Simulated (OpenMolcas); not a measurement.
# Os⁶⁺ among point charges: CASSCF and CASPT2 levels and susceptibility, part 2 of 2

How does a field of 5 point charges split the states of Os⁶⁺, and what χT follows?

OpenMolcas 26.06; ANO-RCC-VDZP, DKH2, active space 2 electrons in 5 orbitals (5d), orbitals: per spin and parity. Surroundings: 5 point charges of -2 e arranged as a trigonal bipyramid (D3h), 2.26 Å from the ion, with the axial distance 2.667 Å. The steps go on from the part before.

### Step 6. CASPT2: IPEA 0.25, imaginary shift 0.1 (closed shells correlated: 4f 5s 5p)

Contents of a.inp:

```
>>> COPY JOB001 $Project.JobIph
&CASPT2
Multistate=10 1 2 3 4 5 6 7 8 9 10
NoMult
Frozen=23
IPEA=0.25
Imaginary=0.1
MaxIter=60
WThr=0.0 0.3 0.05
PrWF=0.5
NoMix
>>> COPY JOB002 $Project.JobIph
&CASPT2
Multistate=15 1 2 3 4 5 6 7 8 9 10 11 12 13 14 15
NoMult
Frozen=23
IPEA=0.25
Imaginary=0.1
MaxIter=60
WThr=0.0 0.3 0.05
PrWF=0.5
NoMix
```

The program printed:

```text
Orbital specifications:
      -----------------------

      Symmetry species                           1
                                                 a
      Frozen orbitals                           23
      Inactive orbitals                         11
      Active orbitals                            5
      Secondary orbitals                        29
      Deleted orbitals                           0
      Number of basis functions                 68
Type of calculation                        SS-CASPT2
      Fock operator                              state-specific
      IPEA shift                                 0.25
      Real shift                                 0.00
      Imaginary shift                            0.10
      The input orbitals will be transformed to quasi-canonical
Reference energy:      -17242.8968256003
      E2 (Non-variational):      -0.6209579062
      Shift correction:          -0.0000702479
      E2 (Variational):          -0.6210281541
      Total energy:          -17243.5178537544
      Residual norm:              0.0000001000
      Reference weight:           0.94622
      Contributions to the CASPT2 correlation energy
      Active & Virtual Only:         -0.0024075771
      One Inactive Excited:          -0.0850946982
      Two Inactive Excited:          -0.5334556309
Reference energy:      -17242.8893714333
      E2 (Non-variational):      -0.6220895216
      Shift correction:          -0.0000713877
      E2 (Variational):          -0.6221609093
      Total energy:          -17243.5115323425
      Residual norm:              0.0000001172
      Reference weight:           0.94585
      Contributions to the CASPT2 correlation energy
      Active & Virtual Only:         -0.0024232232
      One Inactive Excited:          -0.0859480438
      Two Inactive Excited:          -0.5337182546
::    CASPT2 Root  1     Total energy: -17243.51785375
::    CASPT2 Root  2     Total energy: -17243.51153234
::    CASPT2 Root  3     Total energy: -17243.51153235
::    CASPT2 Root  4     Total energy: -17243.51029281
::    CASPT2 Root  5     Total energy: -17243.51028088
::    CASPT2 Root  6     Total energy: -17243.49873813
::    CASPT2 Root  7     Total energy: -17243.49912921
::    CASPT2 Root  8     Total energy: -17243.45512555
::    CASPT2 Root  9     Total energy: -17243.45512549
::    CASPT2 Root 10     Total energy: -17243.44371096
Orbital specifications:
      -----------------------

      Symmetry species                           1
                                                 a
      Frozen orbitals                           23
      Inactive orbitals                         11
      Active orbitals                            5
      Secondary orbitals                        29
      Deleted orbitals                           0
      Number of basis functions                 68
Type of calculation                        SS-CASPT2
      Fock operator                              state-specific
      IPEA shift                                 0.25
      Real shift                                 0.00
      Imaginary shift                            0.10
      The input orbitals will be transformed to quasi-canonical
Reference energy:      -17242.8359462548
      E2 (Non-variational):      -0.6287812437
      Shift correction:          -0.0000955307
      E2 (Variational):          -0.6288767744
      Total energy:          -17243.4648230292
      Residual norm:              0.0000003536
      Reference weight:           0.94322
      Contributions to the CASPT2 correlation energy
      Active & Virtual Only:         -0.0073455724
      One Inactive Excited:          -0.0836011073
      Two Inactive Excited:          -0.5378345640
Reference energy:      -17242.8359462534
      E2 (Non-variational):      -0.6289091475
      Shift correction:          -0.0000963969
      E2 (Variational):          -0.6290055444
      Total energy:          -17243.4649517978
      Residual norm:              0.0000003657
      Reference weight:           0.94316
      Contributions to the CASPT2 correlation energy
      Active & Virtual Only:         -0.0073682371
      One Inactive Excited:          -0.0836230847
      Two Inactive Excited:          -0.5379178258
::    CASPT2 Root  1     Total energy: -17243.46482303
::    CASPT2 Root  2     Total energy: -17243.46495180
::    CASPT2 Root  3     Total energy: -17243.46230591
::    CASPT2 Root  4     Total energy: -17243.46230589
::    CASPT2 Root  5     Total energy: -17243.45596822
::    CASPT2 Root  6     Total energy: -17243.43121447
::    CASPT2 Root  7     Total energy: -17243.43121449
::    CASPT2 Root  8     Total energy: -17243.42931011
::    CASPT2 Root  9     Total energy: -17243.43003975
::    CASPT2 Root 10     Total energy: -17243.42999450
::    CASPT2 Root 11     Total energy: -17243.42888300
::    CASPT2 Root 12     Total energy: -17243.42908468
::    CASPT2 Root 13     Total energy: -17243.41590340
::    CASPT2 Root 14     Total energy: -17243.41599353
::    CASPT2 Root 15     Total energy: -17243.31095337
```

This run took 8.9 s in all on 1 thread of Arm Neoverse V1, shared host.

SS-CASPT2: lowest energy less the reference's lowest, -0.6210 hartree; reference weights 0.941 to 0.947.

Spin-free states, with their symmetry labels:

```
state  degeneracy  E (cm-1)  free-ion L (%)
  3A2           1         0          F (98)
   3E           2      1387         F (100)
  3A1           1      1659         F (100)
  3A2           1      1662         F (100)
   3E           2      4152         F (100)
   1E           2     11625          D (89)
   1E           2     12191         D (100)
  1A1           1     13582          D (94)
   3E           2     13767         P (100)
  3A2           1     16272          P (98)
   1E           2     19015         G (100)
  1A1           1     19273         G (100)
  1A2           1     19283         G (100)
  1A1           1     19433          G (94)
   1E           2     19505          G (89)
   1E           2     22366         G (100)
  1A1           1     45409          S (99)
```

With spin-orbit coupling:

```
E (cm-1)  Degeneracy  Label  2S+1               g
       0           1     A1     3                
     860           2      E     3  0.00 0.00 2.77
     890           2      E     3  0.00 0.00 1.82
   11450           1     A2     3                
   11980           2      E     3  0.00 0.00 2.15
   12240           1     A2     3                
   12240           1     A1     3                
   12340           2      E     3  0.00 0.00 4.65
   17200           1     A1     3                
   19370           1     A1     3                
   19680           2      E     3  0.00 0.00 2.16
   20510           2      E     3  0.00 0.00 4.53
   20590           2      E     3  0.00 0.00 9.76
   21750           2      E     3  0.00 0.00 4.78
   21760           1     A1     3                
   21760           1     A2     3                
   21900           2      E     3  0.00 0.00 1.96
   22470           1     A1     3                
   23830           1     A2     3                
   25350           2      E     3  0.00 0.00 3.18
   33500           2      E     1  0.00 0.00 4.52
   34200           2      E     1  0.00 0.00 2.06
   34310           1     A1     1                
   34910           1     A1     1
```

Powder χT (cm³ K/mol): 0.00 at 2 K, 0.00 at 5 K, 0.01 at 10 K, 0.01 at 20 K, 0.03 at 50 K, 0.05 at 100 K, 0.08 at 150 K, 0.11 at 200 K, 0.13 at 250 K, 0.16 at 300 K.

### Step 7. The methods side by side

A. CASSCF
B. SS-CASPT2, IPEA 0.25, imaginary shift 0.1 (closed shells correlated: 4f 5s 5p)

```
method  ground state  first state of that spin (cm-1)  first gap with spin-orbit (cm-1)  χT at 300 K
     A           3A2                          3E 1636                             853.8         0.17
     B           3A2                          3E 1387                             859.4         0.16
```

### Step 8. Results

What follows sums up all 2 parts.

```
                                            quantity                                                                           value
                                              method  SS-CASPT2, IPEA 0.25, imaginary shift 0.1 (closed shells correlated: 4f 5s 5p)
                              spin-free ground state                                                 3A2, 1-fold in its orbital part
first state of the same spin within the active space                                                                 3E at 1390 cm⁻¹
                                        lowest level                                                                       1-fold A1
                                          next level                                                                      859.4 cm⁻¹
                                         χT at 300 K                                                                  0.16 cm³ K/mol
                           effective moment at 300 K                                                                         1.14 μB
```

Cost by method:

```
                                                 method  time of its own steps  time with the reference
                                              A. CASSCF                  7.2 s                    7.2 s
B. SS-CASPT2, IPEA 0.25, imaginary shift 0.1, +4f 5s 5p                  8.9 s                     16 s
```

Times are of one thread on a shared host.

The spin-free ground state (3A2) comes to 98 % from free-ion F terms and keeps the highest spin of the shell. χT at 300 K is 0.16, against 1.00 cm³ K/mol for the spin alone, so spin-orbit coupling lowers it. CASPT2 does not keep the components of a term degenerate, and the means are used. The field of point charges can differ much from that of real complexes. This is an electrostatic model: the charges have no orbitals.
